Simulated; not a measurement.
# GaH4+ (triplet): B2PLYP, RPA-PBE over a scan of the distance Ga1–H4, cc-pVDZ

Aim: run GaH4+ (triplet) with these functionals over a scan of the distance Ga1–H4, and hold them against the top wave-function level at the same points.

The runs use an electronic-structure code, Gaussian basis; cc-pVDZ, all electrons in the functionals, frozen cores in the correlation of double hybrids and RPA.

Plan: B2PLYP, RPA-PBE, at 1.305 Å; 1.511 Å; 1.643 Å; 1.794 Å; 2.011 Å; 2.307 Å; 2.655 Å; 3.022 Å; 3.679 Å; 4.480 Å; 5.611 Å.

29 further runs of the same task are left out: 10 for a known fault of the program, 12 that didn't finish, 7 set aside as unsound or not needed. Runs told in other sessions of the task aren't counted.

## (1) The system

The geometry derives from a PBE0/def2-TZVP stationary point (not a proven minimum). One bond is set to the value named and the two fragments are kept rigid. No spin-orbit coupling is included. The filled d shell of Ga may be among the frozen orbitals whatever the setting's name suggests.

5 atoms, charge 1, spin multiplicity 3.

Atoms are counted from 1 here; the program's logs count them from 0.

Bond lengths: Ga1–H2 1.643 Å, Ga1–H3 1.643 Å, Ga1–H4 1.643 Å, Ga1–H5 1.643 Å. Angles: H2–Ga1–H3 69.0°, H2–Ga1–H4 132.8°, H2–Ga1–H5 132.8°, H3–Ga1–H4 132.8°, H3–Ga1–H5 132.8°, H4–Ga1–H5 69.0°.

No dispersion term is added.

The geometry shown and the zero of energy belong to the point 1.643 Å. The yardstick, FCI, and other wave-function levels (R restricted, U unrestricted, valence and pair active spaces) come from earlier runs.

## (2) B2PLYP, 1.305 Å

in.yaml

```yaml
crystal:
  periodic: [false, false, false]
  atoms:
    - {symbol: Ga, position_ang: [-0.001839, 0.001835, -0.003821]}
    - {symbol: H, position_ang: [0.650665, 0.665940, 1.350048]}
    - {symbol: H, position_ang: [-0.664354, -0.652259, 1.350060]}
    - {symbol: H, position_ang: [-0.521335, 0.520068, -1.082979]}
    - {symbol: H, position_ang: [0.662257, -0.660671, -1.352828]}
basis:
  gaussian: {orbitals: cc-pVDZ}
total_charge: 1
magnetization: {spin_polarized: true, initial_magnetization: 2}
hamiltonian: {xc: {name: B2PLYP}}
correlation: {electrons: outside_noble_gas}
```

Started as:

```console
$ dft run in.yaml --threads 1 --pin off --events-out ev --progress --plain --max-ram 2393MiB
```

The program printed:

```text
Functional definition: B2PLYP
  name "B2PLYP"
  cite "Grimme, J. Chem. Phys. 124, 034108 (2006) doi:10.1063/1.2148954"
  cite "Becke, Phys. Rev. A 38, 3098 (1988) doi:10.1103/PhysRevA.38.3098"
  cite "Lee, Yang & Parr, Phys. Rev. B 37, 785 (1988) doi:10.1103/PhysRevB.37.785"
  parameter a = 0.53
  parameter c = 0.27
  exchange = (1 - a)*b88_x + a*exact_x
  correlation = (1 - c)*lyp_c + c*(mp2_os + mp2_ss)
494 factors; integrals over basis functions are off by at most 2.3e-3 eV
mean field evaluation 1: about -52415.0845 eV, gradient 5.2e0 eV
mean field evaluation 2: about -52415.0871 eV, gradient 5.2e0 eV
mean field evaluation 4: about -52415.3345 eV, gradient 4.8e-1 eV
mean field evaluation 8: about -52415.3386 eV, gradient 2.8e-2 eV
mean field evaluation 16: about -52415.3386 eV, gradient 3.3e-6 eV
mean field -52415.33860444 eV, -1926.2281653207 hartree, gradient 3.3e-6 eV, S^2 2.018235; 0 other end points of the search recorded, 0 dependent functions left out
14 core orbitals not correlated: weight in the atoms' cores, before any rotation towards them, 0.992 or more for the frozen orbitals, at most 0.005 for the correlated occupied ones
reference -52415.33874211 eV, -1926.2281703801 hartree; 4, 2 occupied and 29, 31 virtual orbitals, 494 factors
second order -2.23010596 eV of doubles, -0.00000000 eV of singles
Total energy: -52415.94087072 eV, -1926.2502981983 hartree
```

It took 1.2 s on 1 thread of INTEL XEON PLATINUM 8581C at 2.30GHz, shared host.

From the report: ⟨S²⟩ of the determinant 2.018 (pure triplet: 2.00).

## (3) B2PLYP, 1.511 Å

in.yaml

```yaml
crystal:
  periodic: [false, false, false]
  atoms:
    - {symbol: Ga, position_ang: [-0.000719, 0.000717, -0.001493]}
    - {symbol: H, position_ang: [0.651786, 0.664822, 1.352376]}
    - {symbol: H, position_ang: [-0.663233, -0.653377, 1.352388]}
    - {symbol: H, position_ang: [-0.602219, 0.600755, -1.251001]}
    - {symbol: H, position_ang: [0.663377, -0.661789, -1.350500]}
basis:
  gaussian: {orbitals: cc-pVDZ}
total_charge: 1
magnetization: {spin_polarized: true, initial_magnetization: 2}
hamiltonian: {xc: {name: B2PLYP}}
correlation: {electrons: outside_noble_gas}
```

The command is unchanged.

The program printed, shortened:

```text
Functional definition: B2PLYP
  name "B2PLYP"
  cite "Grimme, J. Chem. Phys. 124, 034108 (2006) doi:10.1063/1.2148954"
  cite "Becke, Phys. Rev. A 38, 3098 (1988) doi:10.1103/PhysRevA.38.3098"
  cite "Lee, Yang & Parr, Phys. Rev. B 37, 785 (1988) doi:10.1103/PhysRevB.37.785"
[...]
493 factors; integrals over basis functions are off by at most 2.3e-3 eV
[...]
mean field -52416.16203684 eV, -1926.2584259031 hartree, gradient 2.9e-6 eV, S^2 2.019863; 0 other end points of the search recorded, 0 dependent functions left out
14 core orbitals not correlated: weight in the atoms' cores, before any rotation towards them, 0.996 or more for the frozen orbitals, at most 0.003 for the correlated occupied ones
reference -52416.16217662 eV, -1926.2584310401 hartree; 4, 2 occupied and 29, 31 virtual orbitals, 493 factors
second order -2.25964806 eV of doubles, -0.00000000 eV of singles
Total energy: -52416.77228160 eV, -1926.2808519844 hartree
```

It took 1.1 s on 1 thread of INTEL XEON PLATINUM 8581C at 2.30GHz, shared host.

From the report: ⟨S²⟩ of the determinant 2.020 (pure triplet: 2.00).

## (4) B2PLYP, 1.643 Å

in.yaml

```yaml
crystal:
  periodic: [false, false, false]
  atoms:
    - {symbol: Ga, position_ang: [0.000000, 0.000000, 0.000000]}
    - {symbol: H, position_ang: [0.652504, 0.664105, 1.353869]}
    - {symbol: H, position_ang: [-0.662515, -0.654094, 1.353881]}
    - {symbol: H, position_ang: [-0.654085, 0.652495, -1.358743]}
    - {symbol: H, position_ang: [0.664096, -0.662506, -1.349007]}
basis:
  gaussian: {orbitals: cc-pVDZ}
total_charge: 1
magnetization: {spin_polarized: true, initial_magnetization: 2}
hamiltonian: {xc: {name: B2PLYP}}
correlation: {electrons: outside_noble_gas}
```

Launched as before.

The program printed, shortened:

```text
Functional definition: B2PLYP
  name "B2PLYP"
  cite "Grimme, J. Chem. Phys. 124, 034108 (2006) doi:10.1063/1.2148954"
  cite "Becke, Phys. Rev. A 38, 3098 (1988) doi:10.1103/PhysRevA.38.3098"
  cite "Lee, Yang & Parr, Phys. Rev. B 37, 785 (1988) doi:10.1103/PhysRevB.37.785"
[...]
492 factors; integrals over basis functions are off by at most 2.3e-3 eV
[...]
mean field -52416.26952168 eV, -1926.2623758981 hartree, gradient 2.3e-6 eV, S^2 2.021799; 0 other end points of the search recorded, 0 dependent functions left out
14 core orbitals not correlated: weight in the atoms' cores, before any rotation towards them, 0.997 or more for the frozen orbitals, at most 0.002 for the correlated occupied ones
reference -52416.26966255 eV, -1926.2623810751 hartree; 4, 2 occupied and 29, 31 virtual orbitals, 492 factors
second order -2.27101643 eV of doubles, -0.00000000 eV of singles
Total energy: -52416.88283699 eV, -1926.2849148200 hartree
```

Wall time 0.9 s (1 thread of INTEL XEON PLATINUM 8581C at 2.30GHz, shared host).

From the report: ⟨S²⟩ of the determinant 2.022 (pure triplet: 2.00).

## (5) B2PLYP, 1.794 Å

in.yaml

```yaml
crystal:
  periodic: [false, false, false]
  atoms:
    - {symbol: Ga, position_ang: [0.000821, -0.000819, 0.001705]}
    - {symbol: H, position_ang: [0.653325, 0.663286, 1.355574]}
    - {symbol: H, position_ang: [-0.661694, -0.654913, 1.355586]}
    - {symbol: H, position_ang: [-0.713337, 0.711603, -1.481828]}
    - {symbol: H, position_ang: [0.664917, -0.663325, -1.347302]}
basis:
  gaussian: {orbitals: cc-pVDZ}
total_charge: 1
magnetization: {spin_polarized: true, initial_magnetization: 2}
hamiltonian: {xc: {name: B2PLYP}}
correlation: {electrons: outside_noble_gas}
```

Launched as before.

The program printed, shortened:

```text
Functional definition: B2PLYP
  name "B2PLYP"
  cite "Grimme, J. Chem. Phys. 124, 034108 (2006) doi:10.1063/1.2148954"
  cite "Becke, Phys. Rev. A 38, 3098 (1988) doi:10.1103/PhysRevA.38.3098"
  cite "Lee, Yang & Parr, Phys. Rev. B 37, 785 (1988) doi:10.1103/PhysRevB.37.785"
[...]
492 factors; integrals over basis functions are off by at most 2.3e-3 eV
[...]
mean field -52416.22365029 eV, -1926.2606901558 hartree, gradient 1.6e-6 eV, S^2 2.024381; 0 other end points of the search recorded, 0 dependent functions left out
14 core orbitals not correlated: weight in the atoms' cores, before any rotation towards them, 0.997 or more for the frozen orbitals, at most 0.002 for the correlated occupied ones
reference -52416.22379222 eV, -1926.2606953714 hartree; 4, 2 occupied and 29, 31 virtual orbitals, 492 factors
second order -2.26145156 eV of doubles, -0.00000000 eV of singles
Total energy: -52416.83438414 eV, -1926.2831342107 hartree
```

Run time: 0.99 s. Hardware: 1 thread of INTEL XEON PLATINUM 8581C at 2.30GHz, shared host.

From the report: ⟨S²⟩ of the determinant 2.024 (pure triplet: 2.00).

From 1.643 Å: +1.1 kcal/mol.

## (6) B2PLYP, 2.011 Å

in.yaml

```yaml
crystal:
  periodic: [false, false, false]
  atoms:
    - {symbol: Ga, position_ang: [0.002001, -0.001997, 0.004158]}
    - {symbol: H, position_ang: [0.654506, 0.662109, 1.358027]}
    - {symbol: H, position_ang: [-0.660513, -0.656090, 1.358039]}
    - {symbol: H, position_ang: [-0.798540, 0.796598, -1.658822]}
    - {symbol: H, position_ang: [0.666097, -0.664503, -1.344849]}
basis:
  gaussian: {orbitals: cc-pVDZ}
total_charge: 1
magnetization: {spin_polarized: true, initial_magnetization: 2}
hamiltonian: {xc: {name: B2PLYP}}
correlation: {electrons: outside_noble_gas}
```

Launched as before.

The program printed, shortened:

```text
Functional definition: B2PLYP
  name "B2PLYP"
  cite "Grimme, J. Chem. Phys. 124, 034108 (2006) doi:10.1063/1.2148954"
  cite "Becke, Phys. Rev. A 38, 3098 (1988) doi:10.1103/PhysRevA.38.3098"
  cite "Lee, Yang & Parr, Phys. Rev. B 37, 785 (1988) doi:10.1103/PhysRevB.37.785"
[...]
492 factors; integrals over basis functions are off by at most 2.3e-3 eV
[...]
mean field -52416.07317154 eV, -1926.2551601638 hartree, gradient 3.0e-6 eV, S^2 2.025046; 0 other end points of the search recorded, 0 dependent functions left out
14 core orbitals not correlated: weight in the atoms' cores, before any rotation towards them, 0.998 or more for the frozen orbitals, at most 0.002 for the correlated occupied ones
reference -52416.07331493 eV, -1926.2551654331 hartree; 4, 2 occupied and 29, 31 virtual orbitals, 492 factors
second order -2.20580472 eV of doubles, -0.00000000 eV of singles
Total energy: -52416.66888220 eV, -1926.2770521267 hartree
```

Run time: 1.1 s. Hardware: 1 thread of INTEL XEON PLATINUM 8581C at 2.30GHz, shared host.

From the report: ⟨S²⟩ of the determinant 2.025 (pure triplet: 2.00).

From 1.643 Å: +4.9 kcal/mol.

## (7) B2PLYP, 2.307 Å

in.yaml

```yaml
crystal:
  periodic: [false, false, false]
  atoms:
    - {symbol: Ga, position_ang: [0.003612, -0.003603, 0.007503]}
    - {symbol: H, position_ang: [0.656116, 0.660502, 1.361372]}
    - {symbol: H, position_ang: [-0.658903, -0.657697, 1.361384]}
    - {symbol: H, position_ang: [-0.914762, 0.912538, -1.900251]}
    - {symbol: H, position_ang: [0.667708, -0.666109, -1.341504]}
basis:
  gaussian: {orbitals: cc-pVDZ}
total_charge: 1
magnetization: {spin_polarized: true, initial_magnetization: 2}
hamiltonian: {xc: {name: B2PLYP}}
correlation: {electrons: outside_noble_gas}
```

The command is unchanged.

The program printed, shortened:

```text
Functional definition: B2PLYP
  name "B2PLYP"
  cite "Grimme, J. Chem. Phys. 124, 034108 (2006) doi:10.1063/1.2148954"
  cite "Becke, Phys. Rev. A 38, 3098 (1988) doi:10.1103/PhysRevA.38.3098"
  cite "Lee, Yang & Parr, Phys. Rev. B 37, 785 (1988) doi:10.1103/PhysRevB.37.785"
[...]
493 factors; integrals over basis functions are off by at most 2.3e-3 eV
[...]
mean field -52415.92750578 eV, -1926.2498070458 hartree, gradient 7.5e-6 eV, S^2 2.020160; 0 other end points of the search recorded, 0 dependent functions left out
14 core orbitals not correlated: weight in the atoms' cores, before any rotation towards them, 0.998 or more for the frozen orbitals, at most 0.002 for the correlated occupied ones
reference -52415.92765032 eV, -1926.2498123574 hartree; 4, 2 occupied and 29, 31 virtual orbitals, 493 factors
second order -2.11923137 eV of doubles, -0.00000000 eV of singles
Total energy: -52416.49984279 eV, -1926.2708400428 hartree
```

It took 1 s on 1 thread of INTEL XEON PLATINUM 8581C at 2.30GHz, shared host.

From the report: ⟨S²⟩ of the determinant 2.020 (pure triplet: 2.00).

From 1.643 Å: +8.8 kcal/mol.

## (8) B2PLYP, 2.655 Å

in.yaml

```yaml
crystal:
  periodic: [false, false, false]
  atoms:
    - {symbol: Ga, position_ang: [0.005505, -0.005492, 0.011436]}
    - {symbol: H, position_ang: [0.658009, 0.658614, 1.365305]}
    - {symbol: H, position_ang: [-0.657010, -0.659585, 1.365317]}
    - {symbol: H, position_ang: [-1.051401, 1.048845, -2.184094]}
    - {symbol: H, position_ang: [0.669601, -0.667998, -1.337571]}
basis:
  gaussian: {orbitals: cc-pVDZ}
total_charge: 1
magnetization: {spin_polarized: true, initial_magnetization: 2}
hamiltonian: {xc: {name: B2PLYP}}
correlation: {electrons: outside_noble_gas}
```

Same command.

The program printed, shortened:

```text
Functional definition: B2PLYP
  name "B2PLYP"
  cite "Grimme, J. Chem. Phys. 124, 034108 (2006) doi:10.1063/1.2148954"
  cite "Becke, Phys. Rev. A 38, 3098 (1988) doi:10.1103/PhysRevA.38.3098"
  cite "Lee, Yang & Parr, Phys. Rev. B 37, 785 (1988) doi:10.1103/PhysRevB.37.785"
[...]
493 factors; integrals over basis functions are off by at most 2.4e-3 eV
[...]
mean field -52415.85880916 eV, -1926.2472824915 hartree, gradient 1.7e-6 eV, S^2 2.019653; 0 other end points of the search recorded, 0 dependent functions left out
14 core orbitals not correlated: weight in the atoms' cores, before any rotation towards them, 0.998 or more for the frozen orbitals, at most 0.002 for the correlated occupied ones
reference -52415.85895756 eV, -1926.2472879449 hartree; 4, 2 occupied and 29, 31 virtual orbitals, 493 factors
second order -2.05975616 eV of doubles, -0.00000000 eV of singles
Total energy: -52416.41509172 eV, -1926.2677254985 hartree
```

Wall time 1 s (1 thread of INTEL XEON PLATINUM 8581C at 2.30GHz, shared host).

From the report: ⟨S²⟩ of the determinant 2.020 (pure triplet: 2.00).

From 1.643 Å: +10.8 kcal/mol.

## (9) B2PLYP, 3.022 Å

in.yaml

```yaml
crystal:
  periodic: [false, false, false]
  atoms:
    - {symbol: Ga, position_ang: [0.007502, -0.007483, 0.015583]}
    - {symbol: H, position_ang: [0.660006, 0.656622, 1.369452]}
    - {symbol: H, position_ang: [-0.655013, -0.661577, 1.369464]}
    - {symbol: H, position_ang: [-1.195500, 1.192593, -2.483434]}
    - {symbol: H, position_ang: [0.671597, -0.669989, -1.333424]}
basis:
  gaussian: {orbitals: cc-pVDZ}
total_charge: 1
magnetization: {spin_polarized: true, initial_magnetization: 2}
hamiltonian: {xc: {name: B2PLYP}}
correlation: {electrons: outside_noble_gas}
```

The command is unchanged.

The program printed, shortened:

```text
Functional definition: B2PLYP
  name "B2PLYP"
  cite "Grimme, J. Chem. Phys. 124, 034108 (2006) doi:10.1063/1.2148954"
  cite "Becke, Phys. Rev. A 38, 3098 (1988) doi:10.1103/PhysRevA.38.3098"
  cite "Lee, Yang & Parr, Phys. Rev. B 37, 785 (1988) doi:10.1103/PhysRevB.37.785"
[...]
493 factors; integrals over basis functions are off by at most 2.4e-3 eV
[...]
mean field -52415.82883598 eV, -1926.2461809976 hartree, gradient 3.1e-6 eV, S^2 2.023124; 0 other end points of the search recorded, 0 dependent functions left out
14 core orbitals not correlated: weight in the atoms' cores, before any rotation towards them, 0.998 or more for the frozen orbitals, at most 0.002 for the correlated occupied ones
reference -52415.82898975 eV, -1926.2461866483 hartree; 4, 2 occupied and 29, 31 virtual orbitals, 493 factors
second order -2.02897576 eV of doubles, -0.00000000 eV of singles
Total energy: -52416.37681321 eV, -1926.2663187890 hartree
```

Run time: 0.99 s. Hardware: 1 thread of INTEL XEON PLATINUM 8581C at 2.30GHz, shared host.

From the report: ⟨S²⟩ of the determinant 2.023 (pure triplet: 2.00).

From 1.643 Å: +11.7 kcal/mol.

## (10) B2PLYP, 3.679 Å

in.yaml

```yaml
crystal:
  periodic: [false, false, false]
  atoms:
    - {symbol: Ga, position_ang: [0.011076, -0.011049, 0.023008]}
    - {symbol: H, position_ang: [0.663580, 0.653056, 1.376877]}
    - {symbol: H, position_ang: [-0.651439, -0.665143, 1.376889]}
    - {symbol: H, position_ang: [-1.453465, 1.449931, -3.019310]}
    - {symbol: H, position_ang: [0.675172, -0.673555, -1.325999]}
basis:
  gaussian: {orbitals: cc-pVDZ}
total_charge: 1
magnetization: {spin_polarized: true, initial_magnetization: 2}
hamiltonian: {xc: {name: B2PLYP}}
correlation: {electrons: outside_noble_gas}
```

Launched as before.

The program printed, shortened:

```text
Functional definition: B2PLYP
  name "B2PLYP"
  cite "Grimme, J. Chem. Phys. 124, 034108 (2006) doi:10.1063/1.2148954"
  cite "Becke, Phys. Rev. A 38, 3098 (1988) doi:10.1103/PhysRevA.38.3098"
  cite "Lee, Yang & Parr, Phys. Rev. B 37, 785 (1988) doi:10.1103/PhysRevB.37.785"
[...]
492 factors; integrals over basis functions are off by at most 2.4e-3 eV
[...]
mean field -52415.80116871 eV, -1926.2451642439 hartree, gradient 1.0e-6 eV, S^2 2.027064; 0 other end points of the search recorded, 0 dependent functions left out
14 core orbitals not correlated: weight in the atoms' cores, before any rotation towards them, 0.998 or more for the frozen orbitals, at most 0.002 for the correlated occupied ones
reference -52415.80133803 eV, -1926.2451704662 hartree; 4, 2 occupied and 29, 31 virtual orbitals, 492 factors
second order -2.00770909 eV of doubles, -0.00000000 eV of singles
Total energy: -52416.34341948 eV, -1926.2650915923 hartree
```

It took 1.1 s on 1 thread of INTEL XEON PLATINUM 8581C at 2.30GHz, shared host.

From the report: ⟨S²⟩ of the determinant 2.027 (pure triplet: 2.00).

From 1.643 Å: +12.4 kcal/mol.

## (11) B2PLYP, 4.480 Å

in.yaml

```yaml
crystal:
  periodic: [false, false, false]
  atoms:
    - {symbol: Ga, position_ang: [0.015433, -0.015396, 0.032060]}
    - {symbol: H, position_ang: [0.667938, 0.648709, 1.385929]}
    - {symbol: H, position_ang: [-0.647081, -0.669490, 1.385941]}
    - {symbol: H, position_ang: [-1.767971, 1.763672, -3.672638]}
    - {symbol: H, position_ang: [0.679529, -0.677902, -1.316947]}
basis:
  gaussian: {orbitals: cc-pVDZ}
total_charge: 1
magnetization: {spin_polarized: true, initial_magnetization: 2}
hamiltonian: {xc: {name: B2PLYP}}
correlation: {electrons: outside_noble_gas}
```

Launched as before.

The program printed, shortened:

```text
Functional definition: B2PLYP
  name "B2PLYP"
  cite "Grimme, J. Chem. Phys. 124, 034108 (2006) doi:10.1063/1.2148954"
  cite "Becke, Phys. Rev. A 38, 3098 (1988) doi:10.1103/PhysRevA.38.3098"
  cite "Lee, Yang & Parr, Phys. Rev. B 37, 785 (1988) doi:10.1103/PhysRevB.37.785"
[...]
493 factors; integrals over basis functions are off by at most 2.4e-3 eV
[...]
mean field -52415.78505748 eV, -1926.2445721670 hartree, gradient 3.8e-6 eV, S^2 2.028239; 0 other end points of the search recorded, 0 dependent functions left out
14 core orbitals not correlated: weight in the atoms' cores, before any rotation towards them, 0.998 or more for the frozen orbitals, at most 0.002 for the correlated occupied ones
reference -52415.78523770 eV, -1926.2445787902 hartree; 4, 2 occupied and 29, 31 virtual orbitals, 493 factors
second order -2.00129520 eV of doubles, -0.00000000 eV of singles
Total energy: -52416.32558740 eV, -1926.2644362755 hartree
```

Run time: 0.99 s. Hardware: 1 thread of INTEL XEON PLATINUM 8581C at 2.30GHz, shared host.

From the report: ⟨S²⟩ of the determinant 2.028 (pure triplet: 2.00).

From 1.643 Å: +12.9 kcal/mol.

## (12) B2PLYP, 5.611 Å

in.yaml

```yaml
crystal:
  periodic: [false, false, false]
  atoms:
    - {symbol: Ga, position_ang: [0.021586, -0.021534, 0.044842]}
    - {symbol: H, position_ang: [0.674090, 0.642571, 1.398711]}
    - {symbol: H, position_ang: [-0.640929, -0.675628, 1.398723]}
    - {symbol: H, position_ang: [-2.212048, 2.206670, -4.595127]}
    - {symbol: H, position_ang: [0.685682, -0.684040, -1.304165]}
basis:
  gaussian: {orbitals: cc-pVDZ}
total_charge: 1
magnetization: {spin_polarized: true, initial_magnetization: 2}
hamiltonian: {xc: {name: B2PLYP}}
correlation: {electrons: outside_noble_gas}
```

The command is unchanged.

The program printed, shortened:

```text
Functional definition: B2PLYP
  name "B2PLYP"
  cite "Grimme, J. Chem. Phys. 124, 034108 (2006) doi:10.1063/1.2148954"
  cite "Becke, Phys. Rev. A 38, 3098 (1988) doi:10.1103/PhysRevA.38.3098"
  cite "Lee, Yang & Parr, Phys. Rev. B 37, 785 (1988) doi:10.1103/PhysRevB.37.785"
[...]
492 factors; integrals over basis functions are off by at most 2.4e-3 eV
[...]
mean field -52415.77847283 eV, -1926.2443301860 hartree, gradient 3.3e-6 eV, S^2 2.028460; 0 other end points of the search recorded, 0 dependent functions left out
14 core orbitals not correlated: weight in the atoms' cores, before any rotation towards them, 0.998 or more for the frozen orbitals, at most 0.002 for the correlated occupied ones
reference -52415.77866396 eV, -1926.2443372097 hartree; 4, 2 occupied and 29, 31 virtual orbitals, 492 factors
second order -1.99987523 eV of doubles, -0.00000000 eV of singles
Total energy: -52416.31863027 eV, -1926.2641806057 hartree
```

It took 0.93 s on 1 thread of INTEL XEON PLATINUM 8581C at 2.30GHz, shared host.

From the report: ⟨S²⟩ of the determinant 2.028 (pure triplet: 2.00).

From 1.643 Å: +13.0 kcal/mol.

[end of part 1 of 2]

Hardware used for the timed runs behind this: one thread of Intel Xeon Platinum 8581C. The machines were shared with other jobs. The program was a development build.
